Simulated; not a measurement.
# Mg: trial inputs, part 2 of 2

The task: vary one input for Mg at random, run each variation, and where one fails, undo its changes one group at a time.

DFT PBE, scalar-relativistic, plane waves, PAW for the reference; the trials change it, as their inputs show. Earlier steps stand in the parts before.

These settings were drawn at random to show what each does; none of the numbers is a converged property of the crystal.

The input of step 2, to which the differences refer:

```yaml
crystal:
  lattice:
    - [0.0, 2.244256, 2.244256]
    - [2.244256, 0.0, 2.244256]
    - [2.244256, 2.244256, 0.0]
  atoms:
    - { symbol: Mg, position: [0.0, 0.0, 0.0] }
basis:
  ecutwfc: 420
kpoints:
  mp_grid: { grid: [10, 10, 10] }
hamiltonian:
  xc: pbe
scf:
  occupations: { method: gaussian, width: 0.1 }
output:
  forces: true
  stress: true
  eigenvalues: true
```

### Step 8. Trial 4

This is Mg in the fcc structure; at room conditions it is hcp.

The input, input.yaml:

```yaml
crystal:
  lattice:
    - [0.0, 2.244256, 2.244256]
    - [2.244256, 0.0, 2.244256]
    - [2.244256, 2.244256, 0.0]
  atoms:
    - { symbol: Mg, position: [0.0, 0.0, 0.0], spin: 4.0 }
basis: {}
kpoints:
  mp_grid: { grid: [2, 7, 4], shift: [0.5, 0.5, 0.5] }
hamiltonian:
  xc: pbe
scf:
  occupations: { method: gaussian, width: 0.1 }
  lower_state_search: "off"
output:
  forces: true
  stress: true
  eigenvalues: true
  populations: true
magnetization:
  spin_polarized: true
  magnetic_field: [0, 0, 10]
accuracy: low
```

Command:

```bash
$ dft run input.yaml --threads 1 --pin off --max-ram 1331MiB --backend cpu --events-out ev --progress --plain --runs-dir out
```

The log of the run:

```text
Error: inconsistent input (magnetization.magnetic_field, magnetization.spin_polarized): is a list, and a spin_polarized run has one axis for its moments and the field — type the one component along it in T, or set noncollinear: true in place of spin_polarized: true
```

It took 0.04 s on 1 thread, shared host; peak memory 0.05 GiB.

The program refuses the input.

### Step 9. Trial 4, with the spin settings set back

The input, input.yaml:

```yaml
crystal:
  lattice:
    - [0.0, 2.244256, 2.244256]
    - [2.244256, 0.0, 2.244256]
    - [2.244256, 2.244256, 0.0]
  atoms:
    - { symbol: Mg, position: [0.0, 0.0, 0.0] }
basis: {}
kpoints:
  mp_grid: { grid: [2, 7, 4], shift: [0.5, 0.5, 0.5] }
hamiltonian:
  xc: pbe
scf:
  occupations: { method: gaussian, width: 0.1 }
output:
  forces: true
  stress: true
  eigenvalues: true
accuracy: low
```

Command:

```bash
$ dft run input.yaml --threads 1 --pin off --max-ram 1331MiB --backend cpu --events-out ev --progress --plain --runs-dir out
```

The log of the run, shortened:

```text
Warning: crystal.symmetry: narrowed to the stabiliser of the k-point mesh — unitary ops 48 → 2; excluded 46 operations that carry a point of the 2×7×4 mesh (shift [0.5, 0.5, 0.5]) off the mesh (the run samples exactly the mesh kpoints.mp_grid names, as under crystal.symmetry.detect: [...]
Warning: RAYON_NUM_THREADS=1 ignored (pool sized by the plan → 1); use --threads N
[...]
Pseudopotentials: kind: paw
Pseudopotential: Mg, paw, valence charge 10, recommended cutoff 420 eV (normal), Mg.paw
Functional definition: PBE
[...]
Crystal: 1 atoms, lattice volume = 22.607 Å³
Basis set: ecut = 420 eV, 459 PW (Γ), exchange–correlation on 48×48×48 points (8 copies of the dense FFT grid, shifted against one another)
Bands: 9, of which v1, the nominal top of the filled ones, is band 5 counted from 1 (4 counted from 0)
Symmetry: 2 space group operations
k-points: 28 of 56
[...]
SCF iter   1: F=—  HF=-1923.866699 eV  |F-HF|=—  |Δ(HF+E_count)|=         —  Δρ=1.72e-3  dr2=8.56e-4  ethr=1.77e-3  ⟨swp⟩=5.2  Hψ=1749  notcnv=0
[...]
SCF iter   6: F=-1923.866732 eV  HF=-1923.866732 eV  |F-HF|=7.91e-11  |Δ(HF+E_count)|=  9.35e-10  Δρ=7.31e-7  dr2=5.83e-11  ethr=1.65e-11  ⟨swp⟩=2.0  Hψ=768  notcnv=0
[...]
SCF converged after 6 iterations
Free energy (F): -1923.866732 eV
[...]
E sigma→0 (E₀):  -1923.864806 eV
Entropy (-TS):   -0.003852 eV (-3.852 meV/atom)
Fermi energy:    5.610099 eV
[...]
--- Forces (eV/Å), atoms counted from 1 ---
  atom   1  Mg     0.00000000     0.00000000     0.00000000
[...]
--- Stress (GPa, compression-positive) ---
        8.329318       1.373789       0.124205
        1.373789      -4.071799      -8.444035
        0.124205      -8.444035      -3.420679
  P = ⅓ Tr σ = 0.2789 GPa (2.789 kbar)
--- Band table (eV; the first three rows and the last of 28) ---
  k-point 0: bands = ["-70.2071", "-36.9687", "-36.9439", "-36.9384", "-0.2221", "12.8804", "14.7606", "18.1492", "19.0796"]
[...]
```

Run time: 1.3 s. Hardware: 1 thread of an x86-64 CPU, shared host; peak memory 0.27 GiB.

The run converges in 6 SCF iterations on 28 irreducible k-points: energy 75.3 meV per atom below the reference, pressure 0.28 GPa, no gap on the mesh. It warns that the mesh lowers the symmetry.

### Step 10. Trial 5

input.yaml: that of step 2 with these lines changed.

```diff
@@ -2,5 +2,5 @@
   lattice:
-    - [0.0, 2.244256, 2.244256]
-    - [2.244256, 0.0, 2.244256]
-    - [2.244256, 2.244256, 0.0]
+    - [0.0, 2.3306572086, 2.3306572086]
+    - [2.3306572086, 0.0, 2.3306572086]
+    - [2.3306572086, 2.3306572086, 0.0]
   atoms:
```

Command:

```bash
$ dft run input.yaml --threads 1 --pin off --max-ram 1331MiB --backend cpu --events-out ev --progress --plain --runs-dir out
```

The log of the run, shortened:

```text
[...]
SCF converged after 6 iterations
Free energy (F): -1923.771465 eV
[...]
E sigma→0 (E₀):  -1923.770093 eV
Entropy (-TS):   -0.002746 eV (-2.746 meV/atom)
Fermi energy:    4.955363 eV
[...]
--- Forces (eV/Å), atoms counted from 1 ---
  atom   1  Mg     0.00000000    -0.00000000    -0.00000000
[...]
--- Stress (GPa, compression-positive) ---
       -2.726826      -0.000000      -0.000000
        0.000000      -2.726826       0.000000
        0.000000      -0.000000      -2.726826
  P = ⅓ Tr σ = -2.7268 GPa (-27.268 kbar)
--- Band table (eV; the first three rows and the last of 47) ---
  k-point 0: bands = ["-71.2637", "-38.0068", "-38.0068", "-38.0068", "-1.6416", "16.6165", "16.6165", "16.6165", "18.0762"]
[...]
```

It took 1.9 s on 1 thread of an x86-64 CPU, shared host; peak memory 0.27 GiB.

The run converges in 6 SCF iterations on 47 irreducible k-points: energy 19.4 meV per atom above the reference, pressure -2.73 GPa, no gap on the mesh.

### Step 11. Trial 6

input.yaml: that of step 2 with these lines changed.

```diff
@@ -7,4 +7,6 @@
     - { symbol: Mg, position: [0.0, 0.0, 0.0] }
+total_charge: 13
 basis:
-  ecutwfc: 420
+  ecutwfc: 150
+  ecutrho_ratio: 4
 kpoints:
@@ -15,2 +17,3 @@
   occupations: { method: gaussian, width: 0.1 }
+  max_iter: 90
 output:
```

Command:

```bash
$ dft run input.yaml --threads 1 --pin off --max-ram 1331MiB --backend cpu --events-out ev --progress --plain --runs-dir out
```

The log of the run:

```text
Error: inconsistent input (total_charge): 13 leaves -3.000 electrons of the 10 valence electrons — a charged cell must keep at least one electron
```

Wall time 0.11 s (1 thread, shared host); peak memory 0.08 GiB.

The program refuses the input.

### Step 12. Trial 6, with the charge set back

input.yaml: that of step 11 with these lines changed.

```diff
@@ -7,3 +7,2 @@
     - { symbol: Mg, position: [0.0, 0.0, 0.0] }
-total_charge: 13
 basis:
```

Command:

```bash
$ dft run input.yaml --threads 1 --pin off --max-ram 1331MiB --backend cpu --events-out ev --progress --plain --runs-dir out
```

The log of the run, shortened:

```text
Warning: basis.ecutwfc = 150 eV is below the records' recommended 420 eV, and the density's cutoff is lower with it unless basis.ecutrho_ratio is high enough to keep the records' density cutoff: compare with a run at a higher cutoff
Warning: basis.ecutrho_ratio = 4 (ecutrho = 600 eV) is below the records' recommended 1680 eV
Warning: RAYON_NUM_THREADS=1 ignored (pool sized by the plan → 1); use --threads N
[...]
Pseudopotentials: kind: paw
Pseudopotential: Mg, paw, valence charge 10, recommended cutoff 420 eV (normal), Mg.paw
Functional definition: PBE
[...]
Crystal: 1 atoms, lattice volume = 22.607 Å³
Basis set: ecut = 150 eV, 113 PW (Γ), exchange–correlation on 30×30×30 points (8 copies of the dense FFT grid, shifted against one another)
Bands: 9, of which v1, the nominal top of the filled ones, is band 5 counted from 1 (4 counted from 0)
Symmetry: 48 space group operations
Space group: Fm-3m (ITA 225), of the structure as read, at distance tolerance 2.8e-5 Å
k-points: 47 of 1000
[...]
SCF iter   1: F=—  HF=-1909.729058 eV  |F-HF|=—  |Δ(HF+E_count)|=         —  Δρ=1.08e-1  dr2=7.56e-1  ethr=1.77e-3  ⟨swp⟩=4.2  Hψ=2451  notcnv=0
[...]
SCF iter   6: F=-1908.409033 eV  HF=-1908.409033 eV  |F-HF|=5.23e-11  |Δ(HF+E_count)|=   1.53e-8  Δρ=9.63e-7  dr2=1.34e-10  ethr=5.67e-10  ⟨swp⟩=1.3  Hψ=1272  notcnv=0
[...]
SCF converged after 6 iterations
Free energy (F): -1908.409033 eV
[...]
E sigma→0 (E₀):  -1908.407982 eV
Entropy (-TS):   -0.002103 eV (-2.103 meV/atom)
Fermi energy:    5.756675 eV
[...]
--- Forces (eV/Å), atoms counted from 1 ---
  atom   1  Mg     0.00000000     0.00000000    -0.00000000
[...]
--- Stress (GPa, compression-positive) ---
        4.566302      -0.000000      -0.000000
       -0.000000       4.566302       0.000000
        0.000000      -0.000000       4.566302
  P = ⅓ Tr σ = 4.5663 GPa (45.663 kbar)
--- Band table (eV; the first three rows and the last of 47) ---
  k-point 0: bands = ["-75.2108", "-41.3751", "-41.3751", "-41.3751", "-1.2784", "18.3920", "18.3920", "18.3920", "20.0664"]
[...]
```

It took 0.88 s on 1 thread of an x86-64 CPU, shared host; peak memory 0.25 GiB.

The run converges in 6 SCF iterations on 47 irreducible k-points: energy 15.38 eV per atom above the reference, pressure 4.57 GPa, no gap on the mesh. It warns that the cutoff lies under the recommended one.

### Step 13. Summary of the trials

What follows sums up all 2 parts.

```
trial                                                                            keys drawn  first outcome                         set back  last run, energy against the reference (per atom)  its CPU time
    1             the structure, the dispersion correction, the k-points, the spin settings      converged                             none                                                n/a         1.8 s
    2       the band count, the structure, the k-points, the occupations, the spin settings        refused  the occupations, the band count                                                n/a         3.4 s
    3                                                                the k-points, the task      converged                             none                                           45.2 meV         9.7 s
    4  the wavefunction cutoff, the k-points, the spin settings, the grid and accuracy keys        refused                the spin settings                                          -75.3 meV         1.2 s
    5                                                                         the structure      converged                             none                                           19.4 meV         1.7 s
    6                               the charge, the wavefunction cutoff, the density cutoff        refused                       the charge                                           15.38 eV        0.85 s
```

Of the 6 drawn inputs in this table 3 converged at once. Energies (at zero smearing) are compared only where functional, U, dispersion, potentials, charge, fields and number of atoms are the reference's. These settings were drawn at random to show what each does; none of the numbers is a converged property of the crystal.
